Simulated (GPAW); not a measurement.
Crystal: LiRh.

```
Rh Li
1.0
     2.65230    0.00000    0.00000
    -1.32615    2.29696    0.00000
     0.00000    0.00000    4.32660
Rh Li
1 1
Direct
  0.66667 0.33333 0.00000
  0.00000 0.00000 0.50000
```

The cell comes from a database or a generator and needn't be the stable form of this composition.

* Program: GPAW 26.7.0
* Task: relaxation of cell and atoms
* Functional: TPSS
* Dispersion: D4
* Potentials or basis: GPAW PAW data sets (gpaw-data 1.2.1)
* Cutoff: 800 eV
* Basis: pw
* k mesh: 8 × 8 × 5
* Occupations: fermi-dirac, width 0.05 eV
* Spin: no spin polarisation

At the start: pressure -3.8 GPa; volume 13.18 Å³/atom.

Where does the relaxation end?

Over 24 steps the energy falls by 5.7 meV/atom and the volume is 12.74 Å³/atom (-3.3 %); space group P-6m2 (No. 187, to 0.05 Å).

Step by step:
| step | energy change (eV) | largest force (eV/Å) | pressure (GPa) | volume (Å³) |
| --- | --- | --- | --- | --- |
| 1 | 0.0000 | 0.0000 | -3.82 | 26.36 |
| 2 | -0.0028 | 0.0000 | -3.26 | 26.23 |
| 3 | -0.0067 | 0.0000 | -2.20 | 26.01 |
| 4 | -0.0097 | 0.0000 | -0.77 | 25.71 |
| 5 | -0.0101 | 0.0000 | 0.77 | 25.41 |
| 6 | -0.0102 | 0.0000 | 0.73 | 25.41 |
| 7 | -0.0103 | 0.0000 | 0.65 | 25.42 |
| 8 | -0.0105 | 0.0000 | 0.53 | 25.44 |
| 9 | -0.0107 | 0.0000 | 0.38 | 25.46 |
| 10 | -0.0109 | 0.0000 | 0.21 | 25.48 |
| 11 | -0.0111 | 0.0000 | 0.03 | 25.50 |
| 12 | -0.0112 | 0.0000 | -0.14 | 25.53 |
| 13 | -0.0113 | 0.0000 | -0.31 | 25.54 |
| 14 | -0.0113 | 0.0000 | -0.43 | 25.55 |
| 15 | -0.0113 | 0.0000 | -0.42 | 25.55 |
| 16 | -0.0113 | 0.0000 | -0.41 | 25.55 |
| 17 | -0.0113 | 0.0000 | -0.40 | 25.55 |
| 18 | -0.0114 | 0.0000 | -0.37 | 25.54 |
| 19 | -0.0114 | 0.0000 | -0.34 | 25.54 |
| 20 | -0.0114 | 0.0000 | -0.31 | 25.53 |
| 21 | -0.0114 | 0.0000 | -0.27 | 25.52 |
| 22 | -0.0114 | 0.0000 | -0.22 | 25.51 |
| 23 | -0.0114 | 0.0000 | -0.17 | 25.50 |
| 24 | -0.0115 | 0.0000 | -0.10 | 25.49 |

Final structure:
```
CELL_PARAMETERS angstrom
2.63204 0.00000 0.00000
-1.31602 2.27941 0.00000
0.00000 0.00000 4.24847
ATOMIC_POSITIONS crystal
Rh 0.66667 0.33333 0.00000
Li 0.00000 0.00000 0.50000
```

Caveat: the real-space grid changes only in steps as the cell moves; the PAW data sets were made with another functional, which shifts forces and pressure a little; pairwise dispersion overbinds metals, which lowers pressure and volume.

The TPSS+D4 cell relaxation behind this (2 atoms in its input) took 20 min of wall time on one thread of Arm Neoverse V2. The host was shared with other jobs.
